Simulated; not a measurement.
# InH3+ (doublet): B3LYP, r2SCANh over a scan of the distance In1–H3, def2-SVP

Aim: run InH3+ (doublet) with these functionals over a scan of the distance In1–H3, and hold them against the top wave-function level at the same points.

Computed with an electronic-structure code, Gaussian basis. Level: def2-SVP, all electrons in the functionals.

The runs, in order: B3LYP, r2SCANh, at 1.318 Å; 1.473 Å; 1.669 Å; 1.815 Å; 2.011 Å; 2.342 Å; 2.667 Å; 3.016 Å; 3.685 Å; 4.482 Å; 5.757 Å.

39 further runs of the same task are left out: 21 for a known fault of the program, 15 that didn't finish, 3 set aside as unsound or not needed.

**1. The system**

The geometry derives from a PBE0/def2-TZVP stationary point (not a proven minimum). One bond is set to the value named and the two fragments are kept rigid. No spin-orbit coupling is included. Elements past krypton take def2 core potentials.

4 atoms, charge 1, spin multiplicity 2.

Atoms are counted from 1 here; the program's logs count them from 0.

Bond lengths: In1–H3 1.669 Å, In1–H4 1.668 Å. Angles: H3–In1–H4 174.7°.

Coordinates:

```xyz
4
H3In
In    0.0000   -0.0188    0.0006
H     0.0000    2.3330   -0.0684
H     0.0000   -0.1443   -1.6632
H     0.0000   -0.0483    1.6687
```

No dispersion term is added. B3LYP takes the VWN-RPA correlation.

The geometry shown and the zero of energy belong to the point 1.669 Å. The yardstick, FCI, and other wave-function levels (R restricted, U unrestricted, valence and pair active spaces) come from earlier runs.

**2. B3LYP, 1.318 Å**

Input file in.yaml:

```yaml
crystal:
  periodic: [false, false, false]
  atoms:
    - {symbol: In, position_ang: [0.000000, -0.019015, -0.002437]}
    - {symbol: H, position_ang: [0.000000, 2.332824, -0.071425]}
    - {symbol: H, position_ang: [0.000000, -0.118151, -1.316703]}
    - {symbol: H, position_ang: [0.000000, -0.048561, 1.665685]}
basis:
  gaussian: {orbitals: def2-SVP}
total_charge: 1
magnetization: {spin_polarized: true, initial_magnetization: 1}
hamiltonian: {xc: {name: B3LYP}}
```

Launch:

```console
> dft run in.yaml --threads 1 --pin off --events-out ev --progress --plain --max-ram 2393MiB
```

Standard output:

```text
Functional definition: B3LYP
  name "B3LYP"
  cite "Stephens, Devlin, Chabalowski & Frisch, J. Phys. Chem. 98, 11623 (1994) doi:10.1021/j100096a001"
  cite "Becke, Phys. Rev. A 38, 3098 (1988) doi:10.1103/PhysRevA.38.3098"
  cite "Lee, Yang & Parr, Phys. Rev. B 37, 785 (1988) doi:10.1103/PhysRevB.37.785"
  cite "Vosko, Wilk & Nusair, Can. J. Phys. 58, 1200 (1980) doi:10.1139/p80-159"
  parameter a0 = 0.2
  parameter ax = 0.72
  parameter ac = 0.81
  exchange = (1 - a0 - ax)*slater_x + ax*b88_x + a0*exact_x
  correlation = (1 - ac)*vwn_rpa_c + ac*lyp_c
492 factors; integrals over basis functions are off by at most 6.8e-4 eV
mean field evaluation 1: about -5211.3470 eV, gradient 9.3e0 eV
mean field evaluation 2: about -5211.9991 eV, gradient 3.3e0 eV
mean field evaluation 4: about -5212.0852 eV, gradient 5.1e-1 eV
mean field evaluation 8: about -5212.1072 eV, gradient 2.7e-2 eV
mean field evaluation 16: about -5212.1073 eV, gradient 7.2e-5 eV
mean field -5212.10725205 eV, -191.5414086198 hartree, gradient 7.2e-5 eV, S^2 0.751313; 0 other end points of the search recorded, 0 dependent functions left out
reference -5212.10747459 eV, -191.5414167977 hartree; 12, 11 occupied and 29, 30 virtual orbitals, 492 factors
Total energy: -5212.10747459 eV, -191.5414167977 hartree
```

Wall time 1.3 s (1 thread of Intel Xeon 6975P-C, shared host).

From the report: ⟨S²⟩ of the determinant 0.751 (pure doublet: 0.75).

**3. B3LYP, 1.473 Å**

Input file in.yaml:

```yaml
crystal:
  periodic: [false, false, false]
  atoms:
    - {symbol: In, position_ang: [0.000000, -0.018916, -0.001115]}
    - {symbol: H, position_ang: [0.000000, 2.332923, -0.070103]}
    - {symbol: H, position_ang: [0.000000, -0.129710, -1.469942]}
    - {symbol: H, position_ang: [0.000000, -0.048462, 1.667007]}
basis:
  gaussian: {orbitals: def2-SVP}
total_charge: 1
magnetization: {spin_polarized: true, initial_magnetization: 1}
hamiltonian: {xc: {name: B3LYP}}
```

The command is unchanged.

Standard output, cut to the lines that bear on the results:

```text
Functional definition: B3LYP
  name "B3LYP"
  cite "Stephens, Devlin, Chabalowski & Frisch, J. Phys. Chem. 98, 11623 (1994) doi:10.1021/j100096a001"
  cite "Becke, Phys. Rev. A 38, 3098 (1988) doi:10.1103/PhysRevA.38.3098"
  cite "Lee, Yang & Parr, Phys. Rev. B 37, 785 (1988) doi:10.1103/PhysRevB.37.785"
  cite "Vosko, Wilk & Nusair, Can. J. Phys. 58, 1200 (1980) doi:10.1139/p80-159"
[...]
492 factors; integrals over basis functions are off by at most 6.8e-4 eV
[...]
mean field -5213.26472187 eV, -191.5839448508 hartree, gradient 1.2e-5 eV, S^2 0.751346; 0 other end points of the search recorded, 0 dependent functions left out
reference -5213.26494550 eV, -191.5839530693 hartree; 12, 11 occupied and 29, 30 virtual orbitals, 492 factors
Total energy: -5213.26494550 eV, -191.5839530693 hartree
```

It took 0.94 s on 1 thread of Intel Xeon 6975P-C, shared host.

From the report: ⟨S²⟩ of the determinant 0.751 (pure doublet: 0.75).

**4. B3LYP, 1.669 Å**

Input file in.yaml:

```yaml
crystal:
  periodic: [false, false, false]
  atoms:
    - {symbol: In, position_ang: [0.000000, -0.018790, 0.000553]}
    - {symbol: H, position_ang: [0.000000, 2.333049, -0.068435]}
    - {symbol: H, position_ang: [0.000000, -0.144290, -1.663229]}
    - {symbol: H, position_ang: [0.000000, -0.048336, 1.668675]}
basis:
  gaussian: {orbitals: def2-SVP}
total_charge: 1
magnetization: {spin_polarized: true, initial_magnetization: 1}
hamiltonian: {xc: {name: B3LYP}}
```

Launched as before.

Standard output, cut to the lines that bear on the results:

```text
Functional definition: B3LYP
  name "B3LYP"
  cite "Stephens, Devlin, Chabalowski & Frisch, J. Phys. Chem. 98, 11623 (1994) doi:10.1021/j100096a001"
  cite "Becke, Phys. Rev. A 38, 3098 (1988) doi:10.1103/PhysRevA.38.3098"
  cite "Lee, Yang & Parr, Phys. Rev. B 37, 785 (1988) doi:10.1103/PhysRevB.37.785"
  cite "Vosko, Wilk & Nusair, Can. J. Phys. 58, 1200 (1980) doi:10.1139/p80-159"
[...]
492 factors; integrals over basis functions are off by at most 6.8e-4 eV
[...]
mean field -5213.66635658 eV, -191.5987046545 hartree, gradient 6.4e-5 eV, S^2 0.751462; 0 other end points of the search recorded, 0 dependent functions left out
reference -5213.66658055 eV, -191.5987128850 hartree; 12, 11 occupied and 29, 30 virtual orbitals, 492 factors
Total energy: -5213.66658055 eV, -191.5987128850 hartree
```

Wall time 0.79 s (1 thread of Intel Xeon 6975P-C, shared host).

From the report: ⟨S²⟩ of the determinant 0.751 (pure doublet: 0.75).

**5. B3LYP, 1.815 Å**

Input file in.yaml:

```yaml
crystal:
  periodic: [false, false, false]
  atoms:
    - {symbol: In, position_ang: [0.000000, -0.018696, 0.001802]}
    - {symbol: H, position_ang: [0.000000, 2.333143, -0.067186]}
    - {symbol: H, position_ang: [0.000000, -0.155214, -1.808056]}
    - {symbol: H, position_ang: [0.000000, -0.048242, 1.669924]}
basis:
  gaussian: {orbitals: def2-SVP}
total_charge: 1
magnetization: {spin_polarized: true, initial_magnetization: 1}
hamiltonian: {xc: {name: B3LYP}}
```

The command is unchanged.

Standard output, cut to the lines that bear on the results:

```text
Functional definition: B3LYP
  name "B3LYP"
  cite "Stephens, Devlin, Chabalowski & Frisch, J. Phys. Chem. 98, 11623 (1994) doi:10.1021/j100096a001"
  cite "Becke, Phys. Rev. A 38, 3098 (1988) doi:10.1103/PhysRevA.38.3098"
  cite "Lee, Yang & Parr, Phys. Rev. B 37, 785 (1988) doi:10.1103/PhysRevB.37.785"
  cite "Vosko, Wilk & Nusair, Can. J. Phys. 58, 1200 (1980) doi:10.1139/p80-159"
[...]
492 factors; integrals over basis functions are off by at most 6.8e-4 eV
[...]
mean field -5213.56797704 eV, -191.5950892731 hartree, gradient 4.6e-5 eV, S^2 0.751677; 0 other end points of the search recorded, 0 dependent functions left out
reference -5213.56820249 eV, -191.5950975581 hartree; 12, 11 occupied and 29, 30 virtual orbitals, 492 factors
Total energy: -5213.56820249 eV, -191.5950975581 hartree
```

It took 1 s on 1 thread of Intel Xeon 6975P-C, shared host.

From the report: ⟨S²⟩ of the determinant 0.752 (pure doublet: 0.75).

From 1.669 Å: +2.3 kcal/mol.

**6. B3LYP, 2.011 Å**

Input file in.yaml:

```yaml
crystal:
  periodic: [false, false, false]
  atoms:
    - {symbol: In, position_ang: [0.000000, -0.018570, 0.003474]}
    - {symbol: H, position_ang: [0.000000, 2.333269, -0.065514]}
    - {symbol: H, position_ang: [0.000000, -0.169831, -2.001829]}
    - {symbol: H, position_ang: [0.000000, -0.048116, 1.671596]}
basis:
  gaussian: {orbitals: def2-SVP}
total_charge: 1
magnetization: {spin_polarized: true, initial_magnetization: 1}
hamiltonian: {xc: {name: B3LYP}}
```

Launched as before.

Standard output, cut to the lines that bear on the results:

```text
Functional definition: B3LYP
  name "B3LYP"
  cite "Stephens, Devlin, Chabalowski & Frisch, J. Phys. Chem. 98, 11623 (1994) doi:10.1021/j100096a001"
  cite "Becke, Phys. Rev. A 38, 3098 (1988) doi:10.1103/PhysRevA.38.3098"
  cite "Lee, Yang & Parr, Phys. Rev. B 37, 785 (1988) doi:10.1103/PhysRevB.37.785"
  cite "Vosko, Wilk & Nusair, Can. J. Phys. 58, 1200 (1980) doi:10.1139/p80-159"
[...]
492 factors; integrals over basis functions are off by at most 6.8e-4 eV
[...]
mean field -5213.18244021 eV, -191.5809210558 hartree, gradient 2.6e-5 eV, S^2 0.752646; 0 other end points of the search recorded, 0 dependent functions left out
reference -5213.18266766 eV, -191.5809294143 hartree; 12, 11 occupied and 29, 30 virtual orbitals, 492 factors
Total energy: -5213.18266766 eV, -191.5809294143 hartree
```

Run time: 0.94 s. Hardware: 1 thread of Intel Xeon 6975P-C, shared host.

From the report: ⟨S²⟩ of the determinant 0.753 (pure doublet: 0.75).

From 1.669 Å: +11.2 kcal/mol.

**7. B3LYP, 2.342 Å**

Input file in.yaml:

```yaml
crystal:
  periodic: [false, false, false]
  atoms:
    - {symbol: In, position_ang: [0.000000, -0.018357, 0.006297]}
    - {symbol: H, position_ang: [0.000000, 2.333482, -0.062691]}
    - {symbol: H, position_ang: [0.000000, -0.194515, -2.329068]}
    - {symbol: H, position_ang: [0.000000, -0.047903, 1.674419]}
basis:
  gaussian: {orbitals: def2-SVP}
total_charge: 1
magnetization: {spin_polarized: true, initial_magnetization: 1}
hamiltonian: {xc: {name: B3LYP}}
```

Launched as before.

Standard output, cut to the lines that bear on the results:

```text
Functional definition: B3LYP
  name "B3LYP"
  cite "Stephens, Devlin, Chabalowski & Frisch, J. Phys. Chem. 98, 11623 (1994) doi:10.1021/j100096a001"
  cite "Becke, Phys. Rev. A 38, 3098 (1988) doi:10.1103/PhysRevA.38.3098"
  cite "Lee, Yang & Parr, Phys. Rev. B 37, 785 (1988) doi:10.1103/PhysRevB.37.785"
  cite "Vosko, Wilk & Nusair, Can. J. Phys. 58, 1200 (1980) doi:10.1139/p80-159"
[...]
492 factors; integrals over basis functions are off by at most 6.8e-4 eV
[...]
mean field -5212.32490626 eV, -191.5494072642 hartree, gradient 2.3e-5 eV, S^2 0.793751; 2 other end points of the search recorded, 0 dependent functions left out
reference -5212.32513771 eV, -191.5494157699 hartree; 12, 11 occupied and 29, 30 virtual orbitals, 492 factors
Total energy: -5212.32513771 eV, -191.5494157699 hartree
```

Run time: 1.1 s. Hardware: 1 thread of Intel Xeon 6975P-C, shared host.

From the report: ⟨S²⟩ of the determinant 0.794 (pure doublet: 0.75).

From 1.669 Å: +30.9 kcal/mol.

**8. B3LYP, 2.667 Å**

Input file in.yaml:

```yaml
crystal:
  periodic: [false, false, false]
  atoms:
    - {symbol: In, position_ang: [0.000000, -0.018148, 0.009069]}
    - {symbol: H, position_ang: [0.000000, 2.333691, -0.059919]}
    - {symbol: H, position_ang: [0.000000, -0.218751, -2.650376]}
    - {symbol: H, position_ang: [0.000000, -0.047694, 1.677191]}
basis:
  gaussian: {orbitals: def2-SVP}
total_charge: 1
magnetization: {spin_polarized: true, initial_magnetization: 1}
hamiltonian: {xc: {name: B3LYP}}
```

Launched as before.

Standard output, cut to the lines that bear on the results:

```text
Functional definition: B3LYP
  name "B3LYP"
  cite "Stephens, Devlin, Chabalowski & Frisch, J. Phys. Chem. 98, 11623 (1994) doi:10.1021/j100096a001"
  cite "Becke, Phys. Rev. A 38, 3098 (1988) doi:10.1103/PhysRevA.38.3098"
  cite "Lee, Yang & Parr, Phys. Rev. B 37, 785 (1988) doi:10.1103/PhysRevB.37.785"
  cite "Vosko, Wilk & Nusair, Can. J. Phys. 58, 1200 (1980) doi:10.1139/p80-159"
[...]
492 factors; integrals over basis functions are off by at most 6.8e-4 eV
[...]
mean field -5211.66965985 eV, -191.5253274027 hartree, gradient 5.3e-5 eV, S^2 1.079921; 0 other end points of the search recorded, 0 dependent functions left out
reference -5211.66989529 eV, -191.5253360551 hartree; 12, 11 occupied and 29, 30 virtual orbitals, 492 factors
Total energy: -5211.66989529 eV, -191.5253360551 hartree
```

It took 0.97 s on 1 thread of Intel Xeon 6975P-C, shared host.

From the report: ⟨S²⟩ of the determinant 1.080 (pure doublet: 0.75).

From 1.669 Å: +46.0 kcal/mol.

**9. B3LYP, 3.016 Å**

Input file in.yaml:

```yaml
crystal:
  periodic: [false, false, false]
  atoms:
    - {symbol: In, position_ang: [0.000000, -0.017923, 0.012046]}
    - {symbol: H, position_ang: [0.000000, 2.333916, -0.056942]}
    - {symbol: H, position_ang: [0.000000, -0.244777, -2.995410]}
    - {symbol: H, position_ang: [0.000000, -0.047469, 1.680168]}
basis:
  gaussian: {orbitals: def2-SVP}
total_charge: 1
magnetization: {spin_polarized: true, initial_magnetization: 1}
hamiltonian: {xc: {name: B3LYP}}
```

The command is unchanged.

Standard output, cut to the lines that bear on the results:

```text
Functional definition: B3LYP
  name "B3LYP"
  cite "Stephens, Devlin, Chabalowski & Frisch, J. Phys. Chem. 98, 11623 (1994) doi:10.1021/j100096a001"
  cite "Becke, Phys. Rev. A 38, 3098 (1988) doi:10.1103/PhysRevA.38.3098"
  cite "Lee, Yang & Parr, Phys. Rev. B 37, 785 (1988) doi:10.1103/PhysRevB.37.785"
  cite "Vosko, Wilk & Nusair, Can. J. Phys. 58, 1200 (1980) doi:10.1139/p80-159"
[...]
492 factors; integrals over basis functions are off by at most 6.8e-4 eV
[...]
mean field -5211.31228630 eV, -191.5121941673 hartree, gradient 8.1e-5 eV, S^2 1.297907; 6 other end points of the search recorded, 0 dependent functions left out
reference -5211.31252881 eV, -191.5122030793 hartree; 12, 11 occupied and 29, 30 virtual orbitals, 492 factors
Total energy: -5211.31252881 eV, -191.5122030793 hartree
```

It took 2.6 s on 1 thread of Intel Xeon 6975P-C, shared host.

From the report: ⟨S²⟩ of the determinant 1.298 (pure doublet: 0.75). The determinant is far from a pure spin state, so its energy mixes those of several spin states (harmless only where they are near-degenerate, as at dissociation).

From 1.669 Å: +54.3 kcal/mol.

**10. B3LYP, 3.685 Å**

Input file in.yaml:

```yaml
crystal:
  periodic: [false, false, false]
  atoms:
    - {symbol: In, position_ang: [0.000000, -0.017493, 0.017752]}
    - {symbol: H, position_ang: [0.000000, 2.334346, -0.051236]}
    - {symbol: H, position_ang: [0.000000, -0.294667, -3.656809]}
    - {symbol: H, position_ang: [0.000000, -0.047039, 1.685874]}
basis:
  gaussian: {orbitals: def2-SVP}
total_charge: 1
magnetization: {spin_polarized: true, initial_magnetization: 1}
hamiltonian: {xc: {name: B3LYP}}
```

Launched as before.

Standard output, cut to the lines that bear on the results:

```text
Functional definition: B3LYP
  name "B3LYP"
  cite "Stephens, Devlin, Chabalowski & Frisch, J. Phys. Chem. 98, 11623 (1994) doi:10.1021/j100096a001"
  cite "Becke, Phys. Rev. A 38, 3098 (1988) doi:10.1103/PhysRevA.38.3098"
  cite "Lee, Yang & Parr, Phys. Rev. B 37, 785 (1988) doi:10.1103/PhysRevB.37.785"
  cite "Vosko, Wilk & Nusair, Can. J. Phys. 58, 1200 (1980) doi:10.1139/p80-159"
[...]
492 factors; integrals over basis functions are off by at most 6.8e-4 eV
[...]
mean field -5211.06580536 eV, -191.5031361599 hartree, gradient 1.7e-5 eV, S^2 1.431190; 6 other end points of the search recorded, 0 dependent functions left out
reference -5211.06606168 eV, -191.5031455794 hartree; 12, 11 occupied and 29, 30 virtual orbitals, 492 factors
Total energy: -5211.06606168 eV, -191.5031455794 hartree
```

Run time: 3 s. Hardware: 1 thread of Intel Xeon 6975P-C, shared host.

From the report: ⟨S²⟩ of the determinant 1.431 (pure doublet: 0.75). The determinant is far from a pure spin state, so its energy mixes those of several spin states (harmless only where they are near-degenerate, as at dissociation).

From 1.669 Å: +60.0 kcal/mol.

**11. B3LYP, 4.482 Å**

Input file in.yaml:

```yaml
crystal:
  periodic: [false, false, false]
  atoms:
    - {symbol: In, position_ang: [0.000000, -0.016980, 0.024550]}
    - {symbol: H, position_ang: [0.000000, 2.334859, -0.044438]}
    - {symbol: H, position_ang: [0.000000, -0.354102, -4.444754]}
    - {symbol: H, position_ang: [0.000000, -0.046526, 1.692672]}
basis:
  gaussian: {orbitals: def2-SVP}
total_charge: 1
magnetization: {spin_polarized: true, initial_magnetization: 1}
hamiltonian: {xc: {name: B3LYP}}
```

Same command.

Standard output, cut to the lines that bear on the results:

```text
Functional definition: B3LYP
  name "B3LYP"
  cite "Stephens, Devlin, Chabalowski & Frisch, J. Phys. Chem. 98, 11623 (1994) doi:10.1021/j100096a001"
  cite "Becke, Phys. Rev. A 38, 3098 (1988) doi:10.1103/PhysRevA.38.3098"
  cite "Lee, Yang & Parr, Phys. Rev. B 37, 785 (1988) doi:10.1103/PhysRevB.37.785"
  cite "Vosko, Wilk & Nusair, Can. J. Phys. 58, 1200 (1980) doi:10.1139/p80-159"
[...]
492 factors; integrals over basis functions are off by at most 6.8e-4 eV
[...]
mean field -5210.98547962 eV, -191.5001842432 hartree, gradient 5.4e-5 eV, S^2 1.470843; 6 other end points of the search recorded, 0 dependent functions left out
reference -5210.98576178 eV, -191.5001946125 hartree; 12, 11 occupied and 29, 30 virtual orbitals, 492 factors
Total energy: -5210.98576178 eV, -191.5001946125 hartree
```

Wall time 3.5 s (1 thread of Intel Xeon 6975P-C, shared host).

From the report: ⟨S²⟩ of the determinant 1.471 (pure doublet: 0.75). The determinant is far from a pure spin state, so its energy mixes those of several spin states (harmless only where they are near-degenerate, as at dissociation).

From 1.669 Å: +61.8 kcal/mol.

**12. B3LYP, 5.757 Å**

Input file in.yaml:

```yaml
crystal:
  periodic: [false, false, false]
  atoms:
    - {symbol: In, position_ang: [0.000000, -0.016160, 0.035424]}
    - {symbol: H, position_ang: [0.000000, 2.335679, -0.033564]}
    - {symbol: H, position_ang: [0.000000, -0.449183, -5.705267]}
    - {symbol: H, position_ang: [0.000000, -0.045706, 1.703546]}
basis:
  gaussian: {orbitals: def2-SVP}
total_charge: 1
magnetization: {spin_polarized: true, initial_magnetization: 1}
hamiltonian: {xc: {name: B3LYP}}
```

Launched as before.

Standard output, cut to the lines that bear on the results:

```text
Functional definition: B3LYP
  name "B3LYP"
  cite "Stephens, Devlin, Chabalowski & Frisch, J. Phys. Chem. 98, 11623 (1994) doi:10.1021/j100096a001"
  cite "Becke, Phys. Rev. A 38, 3098 (1988) doi:10.1103/PhysRevA.38.3098"
  cite "Lee, Yang & Parr, Phys. Rev. B 37, 785 (1988) doi:10.1103/PhysRevB.37.785"
  cite "Vosko, Wilk & Nusair, Can. J. Phys. 58, 1200 (1980) doi:10.1139/p80-159"
[...]
492 factors; integrals over basis functions are off by at most 6.8e-4 eV
[...]
mean field -5210.95906180 eV, -191.4992134061 hartree, gradient 2.5e-5 eV, S^2 1.483894; 8 other end points of the search recorded, 0 dependent functions left out
reference -5210.95936274 eV, -191.4992244655 hartree; 12, 11 occupied and 29, 30 virtual orbitals, 492 factors
Total energy: -5210.95936274 eV, -191.4992244655 hartree
```

It took 3.6 s on 1 thread of Intel Xeon 6975P-C, shared host.

From the report: ⟨S²⟩ of the determinant 1.484 (pure doublet: 0.75). The determinant is far from a pure spin state, so its energy mixes those of several spin states (harmless only where they are near-degenerate, as at dissociation).

From 1.669 Å: +62.4 kcal/mol.

**13. r2SCANh, 1.318 Å**

Input file in.yaml:

```yaml
crystal:
  periodic: [false, false, false]
  atoms:
    - {symbol: In, position_ang: [0.000000, -0.019015, -0.002437]}
    - {symbol: H, position_ang: [0.000000, 2.332824, -0.071425]}
    - {symbol: H, position_ang: [0.000000, -0.118151, -1.316703]}
    - {symbol: H, position_ang: [0.000000, -0.048561, 1.665685]}
basis:
  gaussian: {orbitals: def2-SVP}
total_charge: 1
magnetization: {spin_polarized: true, initial_magnetization: 1}
hamiltonian: {xc: {name: r2SCANh}}
```

The command is unchanged.

Standard output, cut to the lines that bear on the results:

```text
Functional definition: r2SCANh
  name "r2SCANh"
  cite "Bursch, Neugebauer, Ehlert & Grimme, J. Chem. Phys. 156, 134105 (2022) doi:10.1063/5.0086040"
  cite "Furness, Kaplan, Ning, Perdew & Sun, J. Phys. Chem. Lett. 11, 8208 (2020) doi:10.1021/acs.jpclett.0c02405"
  cite "Furness, Kaplan, Ning, Perdew & Sun, J. Phys. Chem. Lett. 11, 9248 (2020) doi:10.1021/acs.jpclett.0c03077"
  parent r2scan
[...]
492 factors; integrals over basis functions are off by at most 6.8e-4 eV
[...]
mean field -5211.68715250 eV, -191.5259702461 hartree, gradient 1.5e-5 eV, S^2 0.751769; 0 other end points of the search recorded, 0 dependent functions left out
reference -5211.68716652 eV, -191.5259707613 hartree; 12, 11 occupied and 29, 30 virtual orbitals, 492 factors
Total energy: -5211.68716652 eV, -191.5259707613 hartree
```

It took 1.7 s on 1 thread of Intel Xeon 6975P-C, shared host.

From the report: ⟨S²⟩ of the determinant 0.752 (pure doublet: 0.75).

**14. r2SCANh, 1.473 Å**

Input file in.yaml:

```yaml
crystal:
  periodic: [false, false, false]
  atoms:
    - {symbol: In, position_ang: [0.000000, -0.018916, -0.001115]}
    - {symbol: H, position_ang: [0.000000, 2.332923, -0.070103]}
    - {symbol: H, position_ang: [0.000000, -0.129710, -1.469942]}
    - {symbol: H, position_ang: [0.000000, -0.048462, 1.667007]}
basis:
  gaussian: {orbitals: def2-SVP}
total_charge: 1
magnetization: {spin_polarized: true, initial_magnetization: 1}
hamiltonian: {xc: {name: r2SCANh}}
```

Same command.

Standard output, cut to the lines that bear on the results:

```text
Functional definition: r2SCANh
  name "r2SCANh"
  cite "Bursch, Neugebauer, Ehlert & Grimme, J. Chem. Phys. 156, 134105 (2022) doi:10.1063/5.0086040"
  cite "Furness, Kaplan, Ning, Perdew & Sun, J. Phys. Chem. Lett. 11, 8208 (2020) doi:10.1021/acs.jpclett.0c02405"
  cite "Furness, Kaplan, Ning, Perdew & Sun, J. Phys. Chem. Lett. 11, 9248 (2020) doi:10.1021/acs.jpclett.0c03077"
  parent r2scan
[...]
492 factors; integrals over basis functions are off by at most 6.8e-4 eV
[...]
mean field -5212.82512970 eV, -191.5677901368 hartree, gradient 2.6e-5 eV, S^2 0.751785; 0 other end points of the search recorded, 0 dependent functions left out
reference -5212.82514354 eV, -191.5677906451 hartree; 12, 11 occupied and 29, 30 virtual orbitals, 492 factors
Total energy: -5212.82514354 eV, -191.5677906451 hartree
```

Run time: 1.4 s. Hardware: 1 thread of Intel Xeon 6975P-C, shared host.

From the report: ⟨S²⟩ of the determinant 0.752 (pure doublet: 0.75).

(Continued in part 2 of 2.)
